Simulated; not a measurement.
# In2HgTe4: one candidate structure

Where does In2HgTe4 go from the start given, structure listed in a database for this formula (I-4m2, No. 119)?

Program: an electronic-structure code. Level of theory: DFT PBE, scalar-relativistic, plane waves, PAW. These are calculated values, not measurements.

### Step 1. The structure to begin with

Symmetry: I-4m2, No. 119, tetragonal system. Conventional cell: a = 6.167 Å, b = 6.167 Å, c = 11.965 Å, α = 90.00°, β = 90.00°, γ = 90.00°. Around In (site symmetry -4m2) lie 6 Te at 2.89 to 3.08 Å. In (site symmetry -4m2) has 6 Te at 2.92 to 3.09 Å as nearest neighbours. Hg (site symmetry -4m2) is surrounded by 6 Te at 3.08 to 3.09 Å. Te (site symmetry 2mm) has 3 In at 2.89 to 3.09 Å and 1 Hg at 3.09 Å as nearest neighbours. Te (site symmetry 2mm) is surrounded by 3 In at 2.92 to 3.08 Å and 2 Hg at 3.08 Å.

Structure file:

```xyz
7
Lattice="-3.0836 3.0836 5.9825 3.0836 -3.0836 5.9825 3.0836 3.0836 -5.9825" Properties=species:S:1:pos:R:3 pbc="T T T"
In    3.0836    0.0000    2.9912
In    0.0000    0.0000    5.9825
Hg    0.0000    3.0836    2.9912
Te    3.0836    0.0000    5.8813
Te    0.0000    0.0000    8.9039
Te    3.0836    0.0000    0.1012
Te    0.0000    0.0000    3.0610
```

### Step 2. Quick check of gap, pressure and forces

The input, input.yaml:

```yaml
crystal:
  lattice:
    - [-3.083609, 3.083609, 5.982477]
    - [3.083609, -3.083609, 5.982477]
    - [3.083609, 3.083609, -5.982477]
  atoms:
    - { symbol: In, position: [0.25, 0.75, 0.5] }
    - { symbol: In, position: [0.5, 0.5, 0.0] }
    - { symbol: Hg, position: [0.75, 0.25, 0.5] }
    - { symbol: Te, position: [0.491542, 0.991542, 0.5] }
    - { symbol: Te, position: [0.744169, 0.744169, 0.0] }
    - { symbol: Te, position: [0.008458, 0.508458, 0.5] }
    - { symbol: Te, position: [0.255831, 0.255831, 0.0] }
basis:
  ecutwfc: 420
kpoints:
  mp_grid: { grid: [4, 4, 4] }
hamiltonian:
  xc: pbe
scf:
  occupations: { method: gaussian, width: 0.1 }
  lower_state_search: "off"
output:
  forces: true
  stress: true
  eigenvalues: true
```

Started as:

```console
$ dft run input.yaml --threads 1 --pin off --max-ram 2560MiB --backend cpu --events-out ev --progress --plain --runs-dir out
```

Log (excerpt; [...] marks lines left out):

```text
[...]
SCF converged after 6 iterations
Free energy (F): -52929.599252 eV
[...]
E sigma→0 (E₀):  -52929.589153 eV
Entropy (-TS):   -0.020198 eV (-2.885 meV/atom)
Fermi energy:    8.193701 eV
[...]
--- Forces (eV/Å), atoms counted from 1 ---
  atom   1  In     0.00000000     0.00000000     0.00000000
  atom   2  In     0.00000000    -0.00000000     0.00000000
  atom   3  Hg    -0.00000000    -0.00000000     0.00000000
  atom   4  Te    -0.00000000     0.00000000     0.03743128
  atom   5  Te     0.00000000    -0.00000000    -0.05461353
  atom   6  Te     0.00000000     0.00000000    -0.03743128
  atom   7  Te     0.00000000     0.00000000     0.05461353
[...]
--- Stress (GPa, compression-positive) ---
       -0.100199       0.000000      -0.000000
        0.000000      -0.100199       0.000000
       -0.000000       0.000000       0.677882
  P = ⅓ Tr σ = 0.1592 GPa (1.592 kbar)
--- Band table (eV; the first three rows and the last of 13) ---
[...]
```

Run time: 26 s. Hardware: 1 thread of Arm Neoverse N1, shared host; peak memory 0.52 GiB.

Read-out: pressure 0.2 GPa, largest force 0.05 eV/Å, gap on this mesh none (metal). By this gap the next run takes a mesh of 10×10×10.

### Step 3. Full relaxation

Changes to input.yaml since step 2:

```diff
@@ -16,3 +16,3 @@
 kpoints:
-  mp_grid: { grid: [4, 4, 4] }
+  mp_grid: { grid: [10, 10, 10] }
 hamiltonian:
@@ -21,3 +21,2 @@
   occupations: { method: gaussian, width: 0.1 }
-  lower_state_search: "off"
 output:
@@ -26 +25,6 @@
   eigenvalues: true
+relax:
+  adjacent_minimum: "off"
+  f_tol: 0.01
+  max_steps: 80
+  cell: { stress_tol: 0.05 }
```

Started as:

```console
$ dft run input.yaml --threads 1 --pin off --max-ram 2560MiB --backend cpu --events-out ev --progress --plain --runs-dir out
```

Log:

```text
Warning: RAYON_NUM_THREADS=1 ignored (pool sized by the plan → 1); use --threads N
Engine: dft, aarch64-unknown-linux-gnu
Pseudopotentials: kind: paw
Pseudopotential: In, paw, valence charge 13, recommended cutoff 420 eV (normal), In.paw
Pseudopotential: Hg, paw, valence charge 20, recommended cutoff 420 eV (normal), Hg.paw
Pseudopotential: Te, paw, valence charge 16, recommended cutoff 420 eV (normal), Te.paw
Functional definition: PBE
  parameter kappa = 0.804
  parameter beta = 0.06672455060314922
  exchange = pbe_x(kappa = kappa, mu = beta*pi^2/3)
  correlation = pbe_c(beta = beta)
Crystal: 7 atoms, lattice volume = 227.541 Å³
Basis set: ecut = 420 eV, 4451 PW (Γ), exchange–correlation on 100×100×100 points (8 copies of the dense FFT grid, shifted against one another)
Bands: 66, of which v1, the nominal top of the filled ones, is band 55 counted from 1 (54 counted from 0)
Symmetry: 8 space group operations
Space group: I-4m2 (ITA 119), of the structure as read, at distance tolerance 6.1e-5 Å
k-points: 102 of 1000 (time reversal used)
Non-local potential: In, projectors of the file, l = 0: 2, l = 1: 2, l = 2: 2, l = 3: 2
Non-local potential: Hg, projectors of the file, l = 0: 3, l = 1: 2, l = 2: 2, l = 3: 1
Non-local potential: Te, projectors of the file, l = 0: 2, l = 1: 2, l = 2: 2, l = 3: 2
PAW form: soft (Blöchl's): semilocal exchange-correlation on the pseudo side does not see the compensation charge
PAW one-centre angular grid: In, 590 points (default); XC on 64 Gauss nodes
PAW one-centre angular grid: Hg, 590 points (default); XC on 64 Gauss nodes
PAW one-centre angular grid: Te, 590 points (default); XC on 64 Gauss nodes
Initial density: superposition of atomic densities (neutral atoms: chi_scale 0, normalization atom), corrected by the library's trained network
Initial wavefunctions: pseudopotential atomic-orbital guess
Functional: x = pbe(κ = 0.804, μ = 0.2195149727645171), c = pbe(β = 0.06672455060314922)
SCF iter   1: F=—  HF=-52929.617695 eV  |F-HF|=—  |Δ(HF+E_count)|=         —  Δρ=1.48e-3  dr2=1.06e-2  ethr=1.77e-3  ⟨swp⟩=6.6  Hψ=25176  notcnv=0  defer=153
preconditioner: auto → LDOS  [metal: Δε(μ)=0.002 eV  Ē_g=11.848 eV  σ=0.100 eV  W_gap=0.01  n_scr=60 (ndim 8)  ℏωp=19.4 eV  f_vac=0.063  D(μ)=6.29/eV (n_scr^D=36)  β→1.0]
SCF iter   2: F=—  HF=-52929.617802 eV  |F-HF|=—  |Δ(HF+E_count)|=   1.07e-4  Δρ=7.43e-4  dr2=1.65e-3  ethr=9.68e-6  ⟨swp⟩=2.1  Hψ=13016  notcnv=0  defer=182
SCF iter   3: F=—  HF=-52929.617650 eV  |F-HF|=—  |Δ(HF+E_count)|=   1.52e-4  Δρ=3.19e-4  dr2=2.99e-4  ethr=1.50e-6  ⟨swp⟩=2.0  Hψ=11513  notcnv=0  defer=182
SCF iter   4: F=—  HF=-52929.617556 eV  |F-HF|=—  |Δ(HF+E_count)|=   9.46e-5  Δρ=6.18e-5  dr2=1.45e-5  ethr=2.71e-7  ⟨swp⟩=2.0  Hψ=11491  notcnv=0  defer=182
SCF iter   5: F=—  HF=-52929.617548 eV  |F-HF|=—  |Δ(HF+E_count)|=   7.94e-6  Δρ=2.03e-5  dr2=2.04e-6  ethr=1.32e-8  ⟨swp⟩=2.0  Hψ=8419  notcnv=0  defer=182
SCF iter   6: F=—  HF=-52929.617548 eV  |F-HF|=—  |Δ(HF+E_count)|=   6.51e-8  Δρ=6.43e-6  dr2=1.40e-7  ethr=1.85e-9  ⟨swp⟩=2.0  Hψ=8456  notcnv=0  defer=182
SCF iter   7: F=-52929.617548 eV  HF=-52929.617548 eV  |F-HF|=2.33e-9  |Δ(HF+E_count)|=   1.67e-8  Δρ=1.54e-6  dr2=8.62e-9  ethr=9.09e-11  ⟨swp⟩=11.0  Hψ=31644  notcnv=0
SCF 1 converged in 7 iterations: F = -52929.617548 eV  dr2 = 8.62e-9
relax step   1: F+E_penalty+E_count = -52929.61754795 eV  Δ(F+E_penalty+E_count) = +0.000e0 eV  max|allowed force component| = 3.690e-2 eV/Å  Δτ_max = 0.0000 Å  P = +0.200 GPa  Ω = 227.541 Å³  (7 SCF iters, dr2 threshold 1.00e-7 eV, accepted)
Crystal: 7 atoms, lattice volume = 228.846 Å³
Basis set: ecut = 420 eV, 4461 PW (Γ), exchange–correlation on 100×100×100 points (8 copies of the dense FFT grid, shifted against one another)
Initial density: handed on by an earlier stage of this run
Initial wavefunctions: those handed on with the density
iter 1 solved again at ethr=1.82e-6 eV; its pass at ethr=3.10e-3 eV (dr2=2.00e-3 eV) is discarded
SCF iter   1: F=—  HF=-52929.624388 eV  |F-HF|=—  |Δ(HF+E_count)|=         —  Δρ=5.51e-4  dr2=2.01e-3  ethr=1.82e-6  ⟨swp⟩=2.1  Hψ=33251  notcnv=0
preconditioner: auto → LDOS  [metal: Δε(μ)=0.002 eV  Ē_g=11.832 eV  σ=0.100 eV  W_gap=0.01  n_scr=60 (ndim 8)  ℏωp=19.3 eV  f_vac=0.061  D(μ)=6.24/eV (n_scr^D=36)  β→1.0]
SCF iter   2: F=—  HF=-52929.624109 eV  |F-HF|=—  |Δ(HF+E_count)|=   2.79e-4  Δρ=1.90e-4  dr2=1.57e-4  ethr=1.82e-6  ⟨swp⟩=2.0  Hψ=7493  notcnv=0
SCF iter   3: F=—  HF=-52929.624081 eV  |F-HF|=—  |Δ(HF+E_count)|=   2.78e-5  Δρ=1.40e-4  dr2=6.16e-5  ethr=1.43e-7  ⟨swp⟩=2.0  Hψ=11964  notcnv=0
SCF iter   4: F=—  HF=-52929.624062 eV  |F-HF|=—  |Δ(HF+E_count)|=   1.92e-5  Δρ=2.87e-5  dr2=2.66e-6  ethr=5.60e-8  ⟨swp⟩=2.0  Hψ=11964  notcnv=0
SCF iter   5: F=-52929.624062 eV  HF=-52929.624062 eV  |F-HF|=1.80e-8  |Δ(HF+E_count)|=   3.74e-7  Δρ=4.87e-6  dr2=5.98e-8  ethr=6.36e-10  ⟨swp⟩=8.1  Hψ=29155  notcnv=0
SCF 2 converged in 5 iterations: F = -52929.624062 eV  dr2 = 5.98e-8
relax step   2: F+E_penalty+E_count = -52929.62406167 eV  Δ(F+E_penalty+E_count) = -6.514e-3 eV  max|allowed force component| = 1.319e-2 eV/Å  Δτ_max = 0.0049 Å  P = -0.094 GPa  Ω = 228.846 Å³  energy of the carried Pulay correction = -2.603e-4 eV  (5 SCF iters, dr2 threshold 7.00e-7 eV, accepted)
Crystal: 7 atoms, lattice volume = 228.073 Å³
Basis set: ecut = 420 eV, 4469 PW (Γ), exchange–correlation on 100×100×100 points (8 copies of the dense FFT grid, shifted against one another)
iter 1 solved again at ethr=8.17e-7 eV; its pass at ethr=3.10e-3 eV (dr2=8.99e-4 eV) is discarded
SCF iter   1: F=—  HF=-52929.627554 eV  |F-HF|=—  |Δ(HF+E_count)|=         —  Δρ=4.64e-4  dr2=8.31e-4  ethr=8.17e-7  ⟨swp⟩=2.8  Hψ=34245  notcnv=0
preconditioner: auto → LDOS  [metal: Δε(μ)=0.008 eV  Ē_g=11.843 eV  σ=0.100 eV  W_gap=0.04  n_scr=60 (ndim 8)  ℏωp=19.4 eV  f_vac=0.060  D(μ)=6.05/eV (n_scr^D=36)  β→1.0]
SCF iter   2: F=—  HF=-52929.627415 eV  |F-HF|=—  |Δ(HF+E_count)|=   1.39e-4  Δρ=1.46e-4  dr2=6.44e-5  ethr=7.55e-7  ⟨swp⟩=2.2  Hψ=9443  notcnv=0
SCF iter   3: F=—  HF=-52929.627386 eV  |F-HF|=—  |Δ(HF+E_count)|=   2.87e-5  Δρ=9.48e-5  dr2=2.82e-5  ethr=5.85e-8  ⟨swp⟩=2.0  Hψ=11989  notcnv=0
SCF iter   4: F=—  HF=-52929.627378 eV  |F-HF|=—  |Δ(HF+E_count)|=   8.25e-6  Δρ=2.34e-5  dr2=1.87e-6  ethr=2.56e-8  ⟨swp⟩=2.0  Hψ=11962  notcnv=0
SCF iter   5: F=-52929.627377 eV  HF=-52929.627377 eV  |F-HF|=9.42e-9  |Δ(HF+E_count)|=   3.16e-7  Δρ=3.94e-6  dr2=4.65e-8  ethr=1.35e-10  ⟨swp⟩=5.6  Hψ=32586  notcnv=0
SCF 3 converged in 5 iterations: F = -52929.627377 eV  dr2 = 4.65e-8
relax step   3: F+E_penalty+E_count = -52929.62737729 eV  Δ(F+E_penalty+E_count) = -3.316e-3 eV  max|allowed force component| = 1.369e-2 eV/Å  Δτ_max = 0.0076 Å  P = +0.019 GPa  Ω = 228.073 Å³  energy of the carried Pulay correction = -1.064e-4 eV  (5 SCF iters, dr2 threshold 1.49e-7 eV, accepted)
Crystal: 7 atoms, lattice volume = 228.212 Å³
iter 1 solved again at ethr=1.22e-7 eV; its pass at ethr=3.10e-3 eV (dr2=1.34e-4 eV) is discarded
SCF iter   1: F=—  HF=-52929.627553 eV  |F-HF|=—  |Δ(HF+E_count)|=         —  Δρ=1.72e-4  dr2=1.06e-4  ethr=1.22e-7  ⟨swp⟩=3.0  Hψ=31395  notcnv=0
preconditioner: auto → LDOS  [metal: Δε(μ)=0.012 eV  Ē_g=11.840 eV  σ=0.100 eV  W_gap=0.07  n_scr=60 (ndim 8)  ℏωp=19.4 eV  f_vac=0.060  D(μ)=6.00/eV (n_scr^D=36)  β→1.0]
SCF iter   2: F=—  HF=-52929.627553 eV  |F-HF|=—  |Δ(HF+E_count)|=   4.45e-7  Δρ=4.77e-5  dr2=6.74e-6  ethr=9.63e-8  ⟨swp⟩=2.8  Hψ=10639  notcnv=0
SCF iter   3: F=—  HF=-52929.627519 eV  |F-HF|=—  |Δ(HF+E_count)|=   3.43e-5  Δρ=3.26e-5  dr2=2.85e-6  ethr=6.12e-9  ⟨swp⟩=2.0  Hψ=12273  notcnv=0
SCF iter   4: F=—  HF=-52929.627518 eV  |F-HF|=—  |Δ(HF+E_count)|=   8.61e-7  Δρ=5.85e-6  dr2=1.41e-7  ethr=2.59e-9  ⟨swp⟩=2.0  Hψ=10935  notcnv=0
SCF iter   5: F=-52929.627518 eV  HF=-52929.627518 eV  |F-HF|=2.56e-9  |Δ(HF+E_count)|=   1.55e-8  Δρ=1.71e-6  dr2=5.97e-9  ethr=1.07e-11  ⟨swp⟩=5.1  Hψ=30110  notcnv=0
SCF 4 converged in 5 iterations: F = -52929.627518 eV  dr2 = 5.97e-9
relax step   4: F+E_penalty+E_count = -52929.62751795 eV  Δ(F+E_penalty+E_count) = -1.407e-4 eV  max|allowed force component| = 3.557e-3 eV/Å  Δτ_max = 0.0070 Å  P = -0.003 GPa  Ω = 228.212 Å³  energy of the carried Pulay correction = -1.341e-4 eV  (5 SCF iters, dr2 threshold 1.17e-8 eV, accepted)
Initial wavefunctions: pseudopotential atomic-orbital guess (no wavefunctions were taken with the density)
iter 1 solved again at ethr=1.22e-7 eV; its pass at ethr=3.10e-3 eV (dr2=1.34e-4 eV) is discarded
SCF iter   1: F=—  HF=-52929.626801 eV  |F-HF|=—  |Δ(HF+E_count)|=         —  Δρ=1.33e-4  dr2=1.00e-6  ethr=1.22e-7  ⟨swp⟩=4.0  Hψ=43704  notcnv=0
preconditioner: auto → LDOS  [metal: Δε(μ)=0.011 eV  Ē_g=11.840 eV  σ=0.100 eV  W_gap=0.06  n_scr=60 (ndim 8)  ℏωp=19.4 eV  f_vac=0.060  D(μ)=6.00/eV (n_scr^D=36)  β→1.0]
SCF iter   2: F=—  HF=-52929.627658 eV  |F-HF|=—  |Δ(HF+E_count)|=   8.57e-4  Δρ=3.05e-6  dr2=2.59e-8  ethr=9.12e-10  ⟨swp⟩=2.4  Hψ=11675  notcnv=0
SCF iter   3: F=—  HF=-52929.627658 eV  |F-HF|=—  |Δ(HF+E_count)|=   2.46e-8  Δρ=1.67e-6  dr2=7.09e-9  ethr=2.36e-11  ⟨swp⟩=2.0  Hψ=11991  notcnv=0
SCF iter   4: F=—  HF=-52929.627658 eV  |F-HF|=—  |Δ(HF+E_count)|=  6.84e-10  Δρ=6.42e-7  dr2=1.33e-9  ethr=6.44e-12  ⟨swp⟩=2.0  Hψ=11966  notcnv=0
SCF iter   5: F=—  HF=-52929.627658 eV  |F-HF|=—  |Δ(HF+E_count)|=  3.64e-11  Δρ=2.60e-7  dr2=2.50e-10  ethr=1.21e-12  ⟨swp⟩=2.0  Hψ=10940  notcnv=0
SCF iter   6: F=-52929.627658 eV  HF=-52929.627658 eV  |F-HF|=1.46e-11  |Δ(HF+E_count)|=  6.55e-11  Δρ=7.81e-8  dr2=2.03e-11  ethr=1.00e-12  ⟨swp⟩=7.1  Hψ=26428  notcnv=0
SCF 5 converged in 6 iterations: F = -52929.627658 eV  dr2 = 2.03e-11
relax step   5: F+E_penalty+E_count = -52929.62765836 eV  Δ(F+E_penalty+E_count) = -1.404e-4 eV  max|allowed force component| = 3.608e-3 eV/Å  Δτ_max = 0.0000 Å  P = -0.003 GPa  Ω = 228.212 Å³  stress off target by 4.92e-3 GPa  SCF on the basis re-selected at this cell (its energy is not comparable with the rows above)  (6 SCF iters)
basis re-selected at this cell: Δ(F+E_penalty+E_count) = -1.404e-4 eV, ΔP = -0.001 GPa vs the last step (what re-selecting the basis moved, of the pressure what is left beyond the Pulay correction that the steps carried, after the strain that the cell walked since its last selection, with what the two solves' SCF thresholds leave and, on support functions, any second-order correction that the steps lacked; it is no measure of the basis error at this ecutwfc). This SCF's stress stands 4.92e-3 GPa from its target on what of the cell is left free (relax.cell.stress_tol is 5.00e-2 GPa) and its largest allowed force component is 3.61e-3 eV/Å (relax.f_tol is 1.00e-2 eV/Å): within both
SCF converged after 6 iterations
Free energy (F): -52929.627658 eV
Harris-Foulkes:  -52929.627658 eV  (|F-HF|=1.46e-11)
Internal energy: -52929.597673 eV  (E = F + TS)
E sigma→0 (E₀):  -52929.612666 eV
Entropy (-TS):   -0.029985 eV (-4.284 meV/atom)
Fermi energy:    8.112676 eV
--- Per-component energies (eV) ---
  E_band       = -1660.833514
  E_kinetic    = 1807.203900
  E_local      = -11262.926238  (includes V_loc(G=0)·N_el)
  E_nonlocal   = -433.153695
  E_hartree    = 5835.538590
  E_xc         = -1145.313126
  E_vxc        = -873.602775  (∫ρ·V_xc dr)
  E_paw        = -36904.546802  (= ΣΔE_a)
  E_vpaw       = -2569.432269  (= ΣTr[D̂ρ^β])
  E_aug_tail   = 0.000171  (compensation charges beyond the density's cutoff)
  E_ewald      = -10826.400473
  E_smearing   = -0.029985  (= −TS)
  E_closure    = 0.000000  (closes the sum)
  Σ components = -52929.627658   (vs F -52929.627658, Δ=0.00e0)
--- Forces (eV/Å), atoms counted from 1 ---
  atom   1  In    -0.00000000    -0.00000000     0.00000000
  atom   2  In     0.00000000     0.00000000    -0.00000000
  atom   3  Hg     0.00000000    -0.00000000    -0.00000000
  atom   4  Te    -0.00000000    -0.00000000     0.00033714
  atom   5  Te    -0.00000000     0.00000000    -0.00360846
  atom   6  Te     0.00000000     0.00000000    -0.00033714
  atom   7  Te    -0.00000000    -0.00000000     0.00360846
  max |Σ_I F_I| component: 8.67e-19 eV/Å
--- Stress (GPa, compression-positive) ---
       -0.002748       0.000000       0.000000
        0.000000      -0.002748      -0.000000
        0.000000      -0.000000      -0.004920
  P = ⅓ Tr σ = -0.0035 GPa (-0.035 kbar)
--- Band table (eV; the first three rows and the last of 102) ---
  k-point 0: bands = ["-106.4375", "-54.8916", "-54.8916", "-54.8801", "-28.3721", "-28.3715", "-28.3638", "-28.3618", "-28.3508", "-28.3508", "-28.3259", "-28.3250", "-28.3218", "-28.3218", "-28.0405", "-28.0395", "-28.0336", "-28.0336", "-27.9521", "-27.9521", "-27.9264", "-27.9245", "-27.9097", "-27.9091", "-6.4011", "-6.3961", "-6.3187", "-6.2927", "-6.2779", "-6.2585", "-6.2585", "-6.2142", "-6.2017", "-6.2017", "-3.5787", "-2.3169", "-1.9274", "-1.7586", "1.6713", "1.6846", "1.6846", "1.7326", "1.9188", "3.3622", "4.0147", "4.1450", "4.4822", "4.4822", "5.0867", "5.0867", "6.3003", "6.4202", "6.4202", "7.5172", "8.0609", "8.0609", "8.7002", "9.8450", "12.2811", "12.4208", "13.2190", "13.6692", "14.4725", "14.4725", "14.6569", "14.6569"]
  k-point 1: bands = ["-106.4375", "-54.8916", "-54.8916", "-54.8801", "-28.3721", "-28.3715", "-28.3637", "-28.3619", "-28.3508", "-28.3508", "-28.3258", "-28.3250", "-28.3218", "-28.3218", "-28.0405", "-28.0396", "-28.0337", "-28.0336", "-27.9521", "-27.9521", "-27.9263", "-27.9246", "-27.9096", "-27.9091", "-6.3979", "-6.3927", "-6.3161", "-6.2929", "-6.2795", "-6.2582", "-6.2582", "-6.2144", "-6.2020", "-6.2020", "-3.5234", "-2.3447", "-1.9248", "-1.8016", "1.6582", "1.6747", "1.6811", "1.7159", "1.8290", "3.0181", "3.6126", "4.1963", "4.7149", "5.0014", "5.2690", "5.4056", "5.5703", "6.5417", "7.1108", "7.4230", "7.8451", "8.0963", "9.0208", "9.8226", "12.1545", "12.6492", "13.0448", "13.7565", "14.1703", "14.1741", "14.6706", "14.7543"]
  k-point 2: bands = ["-106.4375", "-54.8916", "-54.8916", "-54.8801", "-28.3719", "-28.3715", "-28.3635", "-28.3621", "-28.3508", "-28.3507", "-28.3257", "-28.3250", "-28.3219", "-28.3218", "-28.0404", "-28.0396", "-28.0337", "-28.0336", "-27.9521", "-27.9521", "-27.9261", "-27.9249", "-27.9095", "-27.9092", "-6.3890", "-6.3839", "-6.3094", "-6.2937", "-6.2843", "-6.2575", "-6.2571", "-6.2150", "-6.2028", "-6.2027", "-3.3625", "-2.4161", "-1.9316", "-1.9096", "1.5887", "1.6156", "1.6478", "1.6779", "1.6918", "2.5630", "3.0576", "4.3830", "4.5470", "5.2872", "5.7862", "5.9104", "6.3865", "6.8771", "6.8908", "7.1520", "8.1805", "8.2830", "9.5114", "9.7930", "11.8639", "12.7007", "13.0383", "13.2458", "13.3840", "13.9671", "14.0521", "14.5331"]
  k-point 101: bands = ["-106.4375", "-54.8916", "-54.8916", "-54.8801", "-28.3721", "-28.3715", "-28.3638", "-28.3618", "-28.3508", "-28.3508", "-28.3257", "-28.3251", "-28.3218", "-28.3218", "-28.0402", "-28.0398", "-28.0336", "-28.0336", "-27.9521", "-27.9521", "-27.9264", "-27.9245", "-27.9096", "-27.9092", "-6.4199", "-6.4012", "-6.2923", "-6.2888", "-6.2823", "-6.2607", "-6.2607", "-6.2145", "-6.1991", "-6.1991", "-3.1943", "-2.7375", "-2.1174", "-1.7816", "1.5767", "1.6715", "1.6962", "1.6962", "1.9127", "3.9617", "3.9617", "4.3023", "4.3539", "5.2900", "5.8134", "5.9915", "5.9915", "6.0373", "6.4665", "6.4665", "7.7210", "7.7780", "7.7780", "9.3852", "12.4828", "12.4828", "12.6326", "13.1513", "13.3985", "14.0571", "14.1235", "14.6003"]
--- Relaxed structure (4 steps of the walk, 4 accepted, 1 SCFs on fresh bases) ---
  F+E_penalty+E_count = -52929.62765836 eV   max|allowed force component| = 3.608e-3 eV/Å   (the final SCF, on the basis selected at the relaxed cell)
  cell:  # Å, volume = 228.2118 Å³
    - [-3.062052132889377, 3.062052132889377, 6.084893837597788]
    - [3.062052132889377, -3.062052132889377, 6.084893837597788]
    - [3.062052132889377, 3.062052132889377, -6.084893837597788]
  atoms:
    - { symbol: In, position: [0.24999999999999997, 0.75, 0.4999999999999999] }
    - { symbol: In, position: [0.5, 0.5, 7.413559567506483e-34] }
    - { symbol: Hg, position: [0.75, 0.24999999999999997, 0.4999999999999999] }
    - { symbol: Te, position: [0.49054498372948396, 0.990544983729484, 0.49999999999999994] }
    - { symbol: Te, position: [0.7434139655314683, 0.7434139655314683, 3.6120061521247746e-34] }
    - { symbol: Te, position: [0.009455016270516103, 0.509455016270516, 0.5] }
    - { symbol: Te, position: [0.2565860344685318, 0.2565860344685318, 2.900523686821447e-34] }
```

Wall time 24 min (1 thread of Arm Neoverse N1, shared host); peak memory 1.2 GiB.

The steps of the relaxation:

| step | E - E(step 1) (eV/cell) | largest force component (eV/Å) | pressure (GPa) | volume (Å³) |
| --- | --- | --- | --- | --- |
| 1 | 0.0000 | 0.0369 | 0.20 | 227.54 |
| 2 | -0.0065 | 0.0132 | -0.09 | 228.85 |
| 3 | -0.0098 | 0.0137 | 0.02 | 228.07 |
| 4 | -0.0100 | 0.0036 | 0.00 | 228.21 |
| 5 | -0.0101 | 0.0036 | 0.00 | 228.21 |

Step 1 is the start. Step 5 repeats the geometry before it on a plane-wave basis chosen anew for that cell, so its energy need not be comparable with the rows above.

Lengths and angles in the start's conventional setting:

|  | before | after | change |
| --- | --- | --- | --- |
| a (Å) | 6.167 | 6.124 | -0.7 % |
| b (Å) | 6.167 | 6.124 | -0.7 % |
| c (Å) | 11.965 | 12.170 | +1.7 % |
| volume (Å³/atom) | 32.51 | 32.60 | +0.3 % |
| shortest distance (Å) | 2.890 | 2.927 | +1.3 % |
| space group (0.01 Å) | I-4m2 | I-4m2 | same |

Forces and stress were held to the start's 8 operations: a distortion of lower symmetry was not tested.

(Part 1 of 2 ends here.)
